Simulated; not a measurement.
# AlGaN2: scans of the energy surface, part 2 of 3

This session takes AlGaN2 and sets out to compute the harmonic modes and freeze in mode 4 at growing amplitude.

DFT PBE, scalar-relativistic, plane waves, PAW. Earlier steps stand in the parts before.

### Step 8. Variant: ecutwfc 33.1 Ry, occupations.method fermi_dirac

File input.yaml:

```yaml
crystal:
  lattice:
    - [3.1682734819, 0.0, 0.0]
    - [0.0, 3.1682734819, 0.0]
    - [0.0, 0.0, 8.9262814617]
  atoms:
    - { symbol: Al, position: [0.4956339177, 0.5043660823, 0.25] }
    - { symbol: Al, position: [0.5043660823, 0.4956339177, 0.75] }
    - { symbol: Ga, position: [-0.0334775447, -0.0334775447, 0.5] }
    - { symbol: Ga, position: [0.0334775447, 0.0334775447, 0.0] }
    - { symbol: "N", position: [0.476632074, -0.0009353998, 0.3691374585] }
    - { symbol: "N", position: [0.523367926, 0.0009353998, 0.8691374585] }
    - { symbol: "N", position: [0.0009353998, 0.523367926, 0.1308625415] }
    - { symbol: "N", position: [-0.0009353998, 0.476632074, 0.6308625415] }
basis:
  ecutwfc: "33.1 Ry"
kpoints:
  mp_grid: { grid: [8, 8, 4] }
hamiltonian:
  xc: pbe
scf:
  occupations: { method: fermi_dirac, width: 0.05 }
output:
  forces: true
  eigenvalues: true
  stress: true
```

Command:

```
$ dft run input.yaml --threads 2 --pin off --max-ram 5120MiB --backend cpu --events-out ev --progress --plain --runs-dir out
```

What it wrote:

```text
Warning: RAYON_NUM_THREADS=2 ignored (pool sized by the plan → 2); use --threads N
Engine: dft, aarch64-unknown-linux-gnu
[... 5 set-up lines as earlier in the session ...]
  parameter kappa = 0.804
  parameter beta = 0.06672455060314922
  exchange = pbe_x(kappa = kappa, mu = beta*pi^2/3)
  correlation = pbe_c(beta = beta)
Crystal: 8 atoms, lattice volume = 89.602 Å³
Basis set: ecut = 450.3484423711014 eV, 1959 PW (Γ), exchange–correlation on 48×48×128 points (8 copies of the dense FFT grid, shifted against one another)
Bands: 34, of which v1, the nominal top of the filled ones, is band 26 counted from 1 (25 counted from 0)
Symmetry: 4 space group operations
Space group: C2221 (ITA 20), of the structure as read, at distance tolerance 4.5e-5 Å
k-points: 63 of 256 (time reversal used)
Non-local potential: Al, projectors of the file, l = 0: 2, l = 1: 2, l = 2: 1
Non-local potential: Ga, projectors of the file, l = 0: 2, l = 1: 2, l = 2: 3, l = 3: 1
Non-local potential: N, projectors of the file, l = 0: 2, l = 1: 2, l = 2: 1
PAW form: soft (Blöchl's): semilocal exchange-correlation on the pseudo side does not see the compensation charge
PAW one-centre angular grid: Al, 110 points (default); XC on 64 Gauss nodes
PAW one-centre angular grid: Ga, 590 points (default); XC on 64 Gauss nodes
PAW one-centre angular grid: N, 110 points (default); XC on 64 Gauss nodes
Initial density: superposition of atomic densities (neutral atoms: chi_scale 0, normalization atom), corrected by the library's trained network
Initial wavefunctions: pseudopotential atomic-orbital guess
Functional: x = pbe(κ = 0.804, μ = 0.2195149727645171), c = pbe(β = 0.06672455060314922)
SCF iter   1: F=—  HF=-10184.092944 eV  |F-HF|=—  |Δ(HF+E_count)|=         —  Δρ=1.13e-3  dr2=8.71e-4  ethr=1.77e-3  ⟨swp⟩=6.8  Hψ=9550  notcnv=0  defer=9
preconditioner: auto → Resta (q_TF=auto, 2.492 Å⁻¹)  ε∞=4.4  [insulator: Δε(μ)=2.601 eV  Ē_g=15.436 eV  σ=0.050 eV  W_gap=1.00  n_scr=26 (ndim 8)  ℏωp=28.3 eV  f_vac=0.000  D(μ)=0.00/eV (n_scr^D=0)  ε∞_Penn≈4.4]
SCF iter   2: F=—  HF=-10184.093233 eV  |F-HF|=—  |Δ(HF+E_count)|=   2.89e-4  Δρ=5.78e-4  dr2=2.21e-4  ethr=1.67e-6  ⟨swp⟩=2.1  Hψ=4249  notcnv=0  defer=17
SCF iter   3: F=—  HF=-10184.093362 eV  |F-HF|=—  |Δ(HF+E_count)|=   1.29e-4  Δρ=1.25e-4  dr2=1.70e-5  ethr=4.25e-7  ⟨swp⟩=3.0  Hψ=3868  notcnv=0  defer=6
automatic band count: iteration 3 solves 33 bands in place of 34: the levels show a gap, and the empty bands left out lie too high to hold charge; the band table lists the bands solved (type scf.n_extra_bands for more)
SCF iter   4: F=—  HF=-10184.093340 eV  |F-HF|=—  |Δ(HF+E_count)|=   2.13e-5  Δρ=4.94e-5  dr2=2.07e-6  ethr=3.26e-8  ⟨swp⟩=2.0  Hψ=3539  notcnv=0  defer=6
SCF iter   5: F=—  HF=-10184.093340 eV  |F-HF|=—  |Δ(HF+E_count)|=   3.05e-7  Δρ=2.74e-5  dr2=5.15e-7  ethr=3.99e-9  ⟨swp⟩=2.0  Hψ=3352  notcnv=0  defer=6
SCF iter   6: F=-10184.093340 eV  HF=-10184.093340 eV  |F-HF|=1.69e-8  |Δ(HF+E_count)|=   4.24e-8  Δρ=4.36e-6  dr2=1.03e-8  ethr=1.92e-10  ⟨swp⟩=6.4  Hψ=9377  notcnv=0
SCF 1 converged in 6 iterations: F = -10184.093340 eV  dr2 = 1.03e-8
SCF converged after 6 iterations
Free energy (F): -10184.093340 eV
Harris-Foulkes:  -10184.093340 eV  (|F-HF|=1.69e-8)
Internal energy: -10184.093340 eV  (E = F + TS)
E sigma→0 (E₀):  -10184.093340 eV
Fermi energy:    9.436705 eV
--- Per-component energies (eV) ---
  E_band       = -12.152605
  E_kinetic    = 808.380287
  E_local      = -4969.660134  (includes V_loc(G=0)·N_el)
  E_nonlocal   = 1059.630914
  E_hartree    = 2246.635959
  E_xc         = -459.777186
  E_vxc        = -482.240248  (∫ρ·V_xc dr)
  E_paw        = -5430.933072  (= ΣΔE_a)
  E_vpaw       = -921.536853  (= ΣTr[D̂ρ^β])
  E_aug_tail   = 0.000007  (compensation charges beyond the density's cutoff)
  E_ewald      = -3438.370115
  E_smearing   = -0.000000  (= −TS)
  E_closure    = -0.000000  (closes the sum)
  Σ components = -10184.093340   (vs F -10184.093340, Δ=0.00e0)
--- Forces (eV/Å), atoms counted from 1 ---
  atom   1  Al     0.03029543    -0.03029543     0.00000000
  atom   2  Al    -0.03029543     0.03029543     0.00000000
  atom   3  Ga     0.61231797     0.61231797     0.00000000
  atom   4  Ga    -0.61231797    -0.61231797     0.00000000
  atom   5  N      0.09261198     0.00355305     0.01406118
  atom   6  N     -0.09261198    -0.00355305     0.01406118
  atom   7  N     -0.00355305    -0.09261198    -0.01406118
  atom   8  N      0.00355305     0.09261198    -0.01406118
  max |Σ_I F_I| component: 1.39e-17 eV/Å
--- Stress (GPa, compression-positive) ---
       -0.243367      -0.109301      -0.000000
       -0.109301      -0.243367       0.000000
       -0.000000       0.000000       0.484565
  P = ⅓ Tr σ = -0.0007 GPa (-0.007 kbar)
--- Band table (eV; the first three rows and the last of 63) ---
  k-point 0: bands = ["-7.2300", "-6.5697", "-6.1875", "-5.9276", "-4.9676", "-4.9648", "-4.9625", "-4.9461", "-4.9168", "-4.8845", "-4.7837", "-4.7835", "-4.6082", "-3.6404", "2.6497", "4.2522", "5.5305", "5.8425", "5.8597", "6.5754", "6.5807", "7.1146", "7.1199", "7.8779", "8.0748", "8.0893", "10.6930", "11.6217", "13.1506", "13.3087", "15.5645", "15.8054", "17.1670"]
  k-point 1: bands = ["-7.1662", "-6.7357", "-6.0891", "-5.9407", "-4.9668", "-4.9633", "-4.9630", "-4.9502", "-4.9155", "-4.8993", "-4.7837", "-4.7836", "-4.4542", "-3.7794", "2.8280", "3.8822", "5.8654", "5.9146", "6.0145", "6.3674", "6.3810", "7.3330", "7.3579", "7.5275", "7.9755", "7.9888", "11.0613", "11.8410", "12.6853", "13.0346", "15.6395", "15.9305", "17.3683"]
  k-point 2: bands = ["-6.9863", "-6.9863", "-5.9881", "-5.9881", "-4.9651", "-4.9651", "-4.9576", "-4.9576", "-4.9110", "-4.9110", "-4.7836", "-4.7836", "-4.1124", "-4.1124", "3.2922", "3.2922", "6.0856", "6.0856", "6.1049", "6.1049", "6.7548", "6.7548", "7.7080", "7.7080", "7.7182", "7.7182", "11.8352", "11.8352", "12.4124", "12.4124", "15.8263", "15.8263", "18.0938"]
  k-point 62: bands = ["-5.9327", "-5.9327", "-5.9126", "-5.9126", "-4.9678", "-4.9678", "-4.8168", "-4.8168", "-4.8068", "-4.8068", "-3.4704", "-3.4704", "-3.4475", "-3.4475", "2.4754", "2.4754", "3.4171", "3.4171", "5.1364", "5.1364", "5.2534", "5.2534", "5.4159", "5.4159", "5.6182", "5.6182", "12.5688", "12.5688", "12.5995", "12.5995", "15.3779", "15.3779", "17.5078"]
```

Wall time 8.9 s (2 threads of Arm Neoverse V1, shared host); peak memory 0.43 GiB.

```
    run     ending        energy change  pressure (GPa)  gap (eV)  force (eV/Å)  cycles   time
 step 7  converged                    0             0.0      2.60          0.87       6   11 s
variant  converged  -2.2 meV/atom (σ→0)             0.0      2.60          0.87       6  8.9 s
```

Changing the cutoff and smearing moves the energy by -2.2 meV/atom (σ→0 values). 

### Step 9. At x = -0.100 Å

File input.yaml:

```yaml
crystal:
  lattice:
    - [3.1682734819, 0.0, 0.0]
    - [0.0, 3.1682734819, 0.0]
    - [0.0, 0.0, 8.9262814617]
  atoms:
    - { symbol: Al, position: [0.5029107215, 0.4970892785, 0.25] }
    - { symbol: Al, position: [0.4970892785, 0.5029107215, 0.75] }
    - { symbol: Ga, position: [0.0223183631, 0.0223183631, 0.5] }
    - { symbol: Ga, position: [-0.0223183631, -0.0223183631, 0.0] }
    - { symbol: "N", position: [0.5155786173, 0.0006235999, 0.3691374585] }
    - { symbol: "N", position: [0.4844213827, -0.0006235999, 0.8691374585] }
    - { symbol: "N", position: [-0.0006235999, 0.4844213827, 0.1308625415] }
    - { symbol: "N", position: [0.0006235999, 0.5155786173, 0.6308625415] }
basis:
  ecutwfc: 420
kpoints:
  mp_grid: { grid: [8, 8, 4] }
hamiltonian:
  xc: pbe
scf:
  occupations: { method: gaussian, width: 0.05 }
output:
  forces: true
  stress: true
  eigenvalues: true
```

Command:

```
$ dft run input.yaml --threads 2 --pin off --max-ram 5120MiB --backend cpu --events-out ev --progress --plain --runs-dir out
```

What it wrote (excerpt; [...] marks lines left out):

```text
[...]
SCF converged after 6 iterations
Free energy (F): -10184.156404 eV
[...]
E sigma→0 (E₀):  -10184.156404 eV
Fermi energy:    9.397389 eV
[...]
--- Forces (eV/Å), atoms counted from 1 ---
  atom   1  Al    -0.02031992     0.02031992     0.00000000
  atom   2  Al     0.02031992    -0.02031992     0.00000000
  atom   3  Ga    -0.41067919    -0.41067919     0.00000000
  atom   4  Ga     0.41067919     0.41067919     0.00000000
  atom   5  N     -0.05985692    -0.00202145     0.00585635
  atom   6  N      0.05985692     0.00202145     0.00585635
  atom   7  N      0.00202145     0.05985692    -0.00585635
  atom   8  N     -0.00202145    -0.05985692    -0.00585635
[...]
--- Stress (GPa, compression-positive) ---
       -0.101810      -0.048778      -0.000000
       -0.048778      -0.101810       0.000000
       -0.000000       0.000000       0.220060
  P = ⅓ Tr σ = 0.0055 GPa (0.055 kbar)
--- Band table (eV; the first three rows and the last of 63) ---
[...]
```

Run time: 8.1 s. Hardware: 2 threads of Arm Neoverse V1, shared host; peak memory 0.42 GiB.

### Step 10. Changing settings: ecutwfc 400 eV

input.yaml: that of step 9 with these lines changed.

```diff
@@ -15,3 +15,3 @@
 basis:
-  ecutwfc: 420
+  ecutwfc: "400 eV"
 kpoints:
@@ -24,3 +24,3 @@
   forces: true
+  eigenvalues: true
   stress: true
-  eigenvalues: true
```

Command:

```
$ dft run input.yaml --threads 2 --pin off --max-ram 5120MiB --backend cpu --events-out ev --progress --plain --runs-dir out
```

What it wrote:

```text
Warning: basis.ecutwfc = 400 eV is below the records' recommended 420 eV, and the density's cutoff is lower with it unless basis.ecutrho_ratio is high enough to keep the records' density cutoff: compare with a run at a higher cutoff
Warning: RAYON_NUM_THREADS=2 ignored (pool sized by the plan → 2); use --threads N
[... 10 set-up lines as earlier in the session ...]
Crystal: 8 atoms, lattice volume = 89.602 Å³
Basis set: ecut = 400 eV, 1653 PW (Γ), exchange–correlation on 48×48×120 points (8 copies of the dense FFT grid, shifted against one another)
Bands: 34, of which v1, the nominal top of the filled ones, is band 26 counted from 1 (25 counted from 0)
[... 2 set-up lines as earlier in the session ...]
k-points: 63 of 256 (time reversal used)
[... 10 set-up lines as earlier in the session ...]
SCF iter   1: F=—  HF=-10184.126823 eV  |F-HF|=—  |Δ(HF+E_count)|=         —  Δρ=1.18e-3  dr2=8.80e-4  ethr=1.77e-3  ⟨swp⟩=6.8  Hψ=9447  notcnv=0  defer=8
preconditioner: auto → Resta (q_TF=auto, 2.492 Å⁻¹)  ε∞=4.4  [insulator: Δε(μ)=2.622 eV  Ē_g=15.454 eV  σ=0.050 eV  W_gap=1.00  n_scr=26 (ndim 8)  ℏωp=28.3 eV  f_vac=0.000  D(μ)=0.00/eV (n_scr^D=0)  ε∞_Penn≈4.4]
SCF iter   2: F=—  HF=-10184.127362 eV  |F-HF|=—  |Δ(HF+E_count)|=   5.39e-4  Δρ=6.80e-4  dr2=2.30e-4  ethr=1.69e-6  ⟨swp⟩=2.1  Hψ=4218  notcnv=0  defer=19
SCF iter   3: F=—  HF=-10184.127600 eV  |F-HF|=—  |Δ(HF+E_count)|=   2.37e-4  Δρ=1.59e-4  dr2=2.43e-5  ethr=4.43e-7  ⟨swp⟩=2.0  Hψ=3469  notcnv=0  defer=6
automatic band count: iteration 3 solves 33 bands in place of 34: the levels show a gap, and the empty bands left out lie too high to hold charge; the band table lists the bands solved (type scf.n_extra_bands for more)
SCF iter   4: F=—  HF=-10184.127535 eV  |F-HF|=—  |Δ(HF+E_count)|=   6.43e-5  Δρ=6.34e-5  dr2=3.75e-6  ethr=4.66e-8  ⟨swp⟩=2.0  Hψ=3558  notcnv=0  defer=6
SCF iter   5: F=—  HF=-10184.127536 eV  |F-HF|=—  |Δ(HF+E_count)|=   7.24e-7  Δρ=2.36e-5  dr2=3.67e-7  ethr=7.22e-9  ⟨swp⟩=2.0  Hψ=2705  notcnv=0  defer=6
SCF iter   6: F=-10184.127536 eV  HF=-10184.127536 eV  |F-HF|=1.04e-8  |Δ(HF+E_count)|=   1.69e-7  Δρ=4.39e-6  dr2=1.19e-8  ethr=1.92e-10  ⟨swp⟩=7.7  Hψ=8526  notcnv=0
SCF 1 converged in 6 iterations: F = -10184.127536 eV  dr2 = 1.19e-8
SCF converged after 6 iterations
Free energy (F): -10184.127536 eV
Harris-Foulkes:  -10184.127536 eV  (|F-HF|=1.04e-8)
Internal energy: -10184.127536 eV  (E = F + TS)
E sigma→0 (E₀):  -10184.127536 eV
Fermi energy:    9.396663 eV
--- Per-component energies (eV) ---
  E_band       = -12.044846
  E_kinetic    = 809.198629
  E_local      = -4971.107285  (includes V_loc(G=0)·N_el)
  E_nonlocal   = 1058.554516
  E_hartree    = 2247.250887
  E_xc         = -459.991857
  E_vxc        = -482.524031  (∫ρ·V_xc dr)
  E_paw        = -5430.428658  (= ΣΔE_a)
  E_vpaw       = -920.669811  (= ΣTr[D̂ρ^β])
  E_aug_tail   = 0.000478  (compensation charges beyond the density's cutoff)
  E_ewald      = -3437.604246
  E_smearing   = -0.000000  (= −TS)
  E_closure    = 0.000000  (closes the sum)
  Σ components = -10184.127536   (vs F -10184.127536, Δ=0.00e0)
--- Forces (eV/Å), atoms counted from 1 ---
  atom   1  Al    -0.01999386     0.01999386     0.00000000
  atom   2  Al     0.01999386    -0.01999386     0.00000000
  atom   3  Ga    -0.41080566    -0.41080566     0.00000000
  atom   4  Ga     0.41080566     0.41080566     0.00000000
  atom   5  N     -0.05969973    -0.00168613     0.00438531
  atom   6  N      0.05969973     0.00168613     0.00438531
  atom   7  N      0.00168613     0.05969973    -0.00438531
  atom   8  N     -0.00168613    -0.05969973    -0.00438531
  max |Σ_I F_I| component: 5.20e-18 eV/Å
--- Stress (GPa, compression-positive) ---
       -0.104758      -0.049066      -0.000000
       -0.049066      -0.104758       0.000000
       -0.000000       0.000000       0.219268
  P = ⅓ Tr σ = 0.0033 GPa (0.033 kbar)
--- Band table (eV; the first three rows and the last of 63) ---
  k-point 0: bands = ["-7.2294", "-6.5733", "-6.1836", "-5.9299", "-4.9569", "-4.9556", "-4.9511", "-4.9437", "-4.9057", "-4.8727", "-4.7710", "-4.7708", "-4.5981", "-3.6327", "2.6465", "4.2529", "5.5415", "5.8320", "5.8402", "6.5731", "6.5756", "7.1152", "7.1177", "7.8677", "8.0777", "8.0842", "10.7091", "11.6394", "13.1835", "13.3280", "15.5694", "15.8214", "17.1689"]
  k-point 1: bands = ["-7.1657", "-6.7371", "-6.0878", "-5.9426", "-4.9560", "-4.9543", "-4.9519", "-4.9461", "-4.9043", "-4.8868", "-4.7710", "-4.7709", "-4.4459", "-3.7719", "2.8256", "3.8828", "5.8776", "5.9012", "5.9973", "6.3657", "6.3718", "7.3430", "7.3550", "7.5125", "7.9780", "7.9840", "11.0774", "11.8585", "12.7124", "13.0532", "15.6463", "15.9514", "17.3659"]
  k-point 2: bands = ["-6.9863", "-6.9863", "-5.9889", "-5.9889", "-4.9540", "-4.9540", "-4.9506", "-4.9506", "-4.8991", "-4.8991", "-4.7709", "-4.7709", "-4.1050", "-4.1050", "3.2916", "3.2916", "6.0839", "6.0839", "6.0925", "6.0925", "6.7533", "6.7533", "7.7095", "7.7095", "7.7141", "7.7141", "11.8551", "11.8551", "12.4299", "12.4299", "15.8398", "15.8398", "18.1036"]
  k-point 62: bands = ["-5.9229", "-5.9229", "-5.9139", "-5.9139", "-4.9557", "-4.9557", "-4.8057", "-4.8057", "-4.7941", "-4.7941", "-3.4608", "-3.4608", "-3.4506", "-3.4506", "2.4658", "2.4658", "3.4198", "3.4198", "5.1489", "5.1489", "5.3003", "5.3003", "5.3996", "5.3996", "5.5508", "5.5508", "12.6096", "12.6096", "12.6235", "12.6235", "15.3624", "15.3624", "17.5294"]
```

Run time: 7.5 s. Hardware: 2 threads of Arm Neoverse V1, shared host; peak memory 0.41 GiB.

```
    run     ending  energy change  pressure (GPa)  gap (eV)  force (eV/Å)  cycles   time
 step 9  converged              0             0.0      2.63          0.58       6  8.1 s
variant  converged  +3.6 meV/atom             0.0      2.62          0.58       6  7.5 s
```

Changing the cutoff moves the energy by +3.6 meV/atom. The lower cutoff gives the higher energy: the smaller basis describes the state less well. The log warns that the cutoff is under what these potentials recommend, so the shift is basis error. The variant is not converged in its settings.

### Step 11. x = 0.050 Å

File input.yaml:

```yaml
crystal:
  lattice:
    - [3.1682734819, 0.0, 0.0]
    - [0.0, 3.1682734819, 0.0]
    - [0.0, 0.0, 8.9262814617]
  atoms:
    - { symbol: Al, position: [0.4985446392, 0.5014553608, 0.25] }
    - { symbol: Al, position: [0.5014553608, 0.4985446392, 0.75] }
    - { symbol: Ga, position: [-0.0111591816, -0.0111591816, 0.5] }
    - { symbol: Ga, position: [0.0111591816, 0.0111591816, 0.0] }
    - { symbol: "N", position: [0.4922106913, -0.0003117999, 0.3691374585] }
    - { symbol: "N", position: [0.5077893087, 0.0003117999, 0.8691374585] }
    - { symbol: "N", position: [0.0003117999, 0.5077893087, 0.1308625415] }
    - { symbol: "N", position: [-0.0003117999, 0.4922106913, 0.6308625415] }
basis:
  ecutwfc: 420
kpoints:
  mp_grid: { grid: [8, 8, 4] }
hamiltonian:
  xc: pbe
scf:
  occupations: { method: gaussian, width: 0.05 }
output:
  forces: true
  stress: true
  eigenvalues: true
```

Command:

```
$ dft run input.yaml --threads 2 --pin off --max-ram 5120MiB --backend cpu --events-out ev --progress --plain --runs-dir out
```

What it wrote (excerpt; [...] marks lines left out):

```text
[...]
SCF converged after 6 iterations
Free energy (F): -10184.204724 eV
[...]
E sigma→0 (E₀):  -10184.204724 eV
Fermi energy:    9.401184 eV
[...]
--- Forces (eV/Å), atoms counted from 1 ---
  atom   1  Al     0.01024123    -0.01024123     0.00000000
  atom   2  Al    -0.01024123     0.01024123     0.00000000
  atom   3  Ga     0.20613752     0.20613752     0.00000000
  atom   4  Ga    -0.20613752    -0.20613752     0.00000000
  atom   5  N      0.02932015     0.00097830     0.00136458
  atom   6  N     -0.02932015    -0.00097830     0.00136458
  atom   7  N     -0.00097830    -0.02932015    -0.00136458
  atom   8  N      0.00097830     0.02932015    -0.00136458
[...]
--- Stress (GPa, compression-positive) ---
       -0.021420      -0.012288      -0.000000
       -0.012288      -0.021420       0.000000
       -0.000000       0.000000       0.057050
  P = ⅓ Tr σ = 0.0047 GPa (0.047 kbar)
--- Band table (eV; the first three rows and the last of 63) ---
[...]
```

Run time: 8 s. Hardware: 2 threads of Arm Neoverse V1, shared host; peak memory 0.41 GiB.

### Step 12. Point x = 0.175 Å

File input.yaml:

```yaml
crystal:
  lattice:
    - [3.1682734819, 0.0, 0.0]
    - [0.0, 3.1682734819, 0.0]
    - [0.0, 0.0, 8.9262814617]
  atoms:
    - { symbol: Al, position: [0.4949062373, 0.5050937627, 0.25] }
    - { symbol: Al, position: [0.5050937627, 0.4949062373, 0.75] }
    - { symbol: Ga, position: [-0.0390571355, -0.0390571355, 0.5] }
    - { symbol: Ga, position: [0.0390571355, 0.0390571355, 0.0] }
    - { symbol: "N", position: [0.4727374197, -0.0010912998, 0.3691374585] }
    - { symbol: "N", position: [0.5272625803, 0.0010912998, 0.8691374585] }
    - { symbol: "N", position: [0.0010912998, 0.5272625803, 0.1308625415] }
    - { symbol: "N", position: [-0.0010912998, 0.4727374197, 0.6308625415] }
basis:
  ecutwfc: 420
kpoints:
  mp_grid: { grid: [8, 8, 4] }
hamiltonian:
  xc: pbe
scf:
  occupations: { method: gaussian, width: 0.05 }
output:
  forces: true
  stress: true
  eigenvalues: true
```

Command:

```
$ dft run input.yaml --threads 2 --pin off --max-ram 5120MiB --backend cpu --events-out ev --progress --plain --runs-dir out
```

What it wrote (excerpt; [...] marks lines left out):

```text
Warning: RAYON_NUM_THREADS=2 ignored (pool sized by the plan → 2); use --threads N
[...]
[... 5 set-up lines as earlier in the session ...]
[...]
Crystal: 8 atoms, lattice volume = 89.602 Å³
[...]
  atom   5  N      0.11053580     0.00384446     0.01831253
  atom   6  N     -0.11053580    -0.00384446     0.01831253
  atom   7  N     -0.00384446    -0.11053580    -0.01831253
  atom   8  N      0.00384446     0.11053580    -0.01831253
[...]
--- Stress (GPa, compression-positive) ---
       -0.322954      -0.146073      -0.000000
       -0.146073      -0.322954       0.000000
       -0.000000       0.000000       0.668185
  P = ⅓ Tr σ = 0.0074 GPa (0.074 kbar)
--- Band table (eV; the first three rows and the last of 63) ---
[...]
```

It took 8.2 s on 2 threads of Arm Neoverse V1, shared host; peak memory 0.42 GiB.

### Step 13. Point x = 0.125 Å

File input.yaml:

```yaml
crystal:
  lattice:
    - [3.1682734819, 0.0, 0.0]
    - [0.0, 3.1682734819, 0.0]
    - [0.0, 0.0, 8.9262814617]
  atoms:
    - { symbol: Al, position: [0.4963615981, 0.5036384019, 0.25] }
    - { symbol: Al, position: [0.5036384019, 0.4963615981, 0.75] }
    - { symbol: Ga, position: [-0.0278979539, -0.0278979539, 0.5] }
    - { symbol: Ga, position: [0.0278979539, 0.0278979539, 0.0] }
    - { symbol: "N", position: [0.4805267283, -0.0007794998, 0.3691374585] }
    - { symbol: "N", position: [0.5194732717, 0.0007794998, 0.8691374585] }
    - { symbol: "N", position: [0.0007794998, 0.5194732717, 0.1308625415] }
    - { symbol: "N", position: [-0.0007794998, 0.4805267283, 0.6308625415] }
basis:
  ecutwfc: 420
kpoints:
  mp_grid: { grid: [8, 8, 4] }
hamiltonian:
  xc: pbe
scf:
  occupations: { method: gaussian, width: 0.05 }
output:
  forces: true
  stress: true
  eigenvalues: true
```

Command:

```
$ dft run input.yaml --threads 2 --pin off --max-ram 5120MiB --backend cpu --events-out ev --progress --plain --runs-dir out
```

What it wrote (excerpt; [...] marks lines left out):

```text
[...]
SCF converged after 6 iterations
Free energy (F): -10184.120218 eV
[...]
E sigma→0 (E₀):  -10184.120218 eV
Fermi energy:    9.394606 eV
[...]
--- Forces (eV/Å), atoms counted from 1 ---
  atom   1  Al     0.02524800    -0.02524800     0.00000000
  atom   2  Al    -0.02524800     0.02524800     0.00000000
  atom   3  Ga     0.51185912     0.51185912     0.00000000
  atom   4  Ga    -0.51185912    -0.51185912     0.00000000
  atom   5  N      0.07595684     0.00258729     0.00923863
  atom   6  N     -0.07595684    -0.00258729     0.00923863
  atom   7  N     -0.00258729    -0.07595684    -0.00923863
  atom   8  N      0.00258729     0.07595684    -0.00923863
[...]
--- Stress (GPa, compression-positive) ---
       -0.162133      -0.075765      -0.000000
       -0.075765      -0.162133       0.000000
       -0.000000       0.000000       0.342289
  P = ⅓ Tr σ = 0.0060 GPa (0.060 kbar)
--- Band table (eV; the first three rows and the last of 63) ---
[...]
```

It took 8.2 s on 2 threads of Arm Neoverse V1, shared host; peak memory 0.41 GiB.

(Part 2 of 3 ends here.)
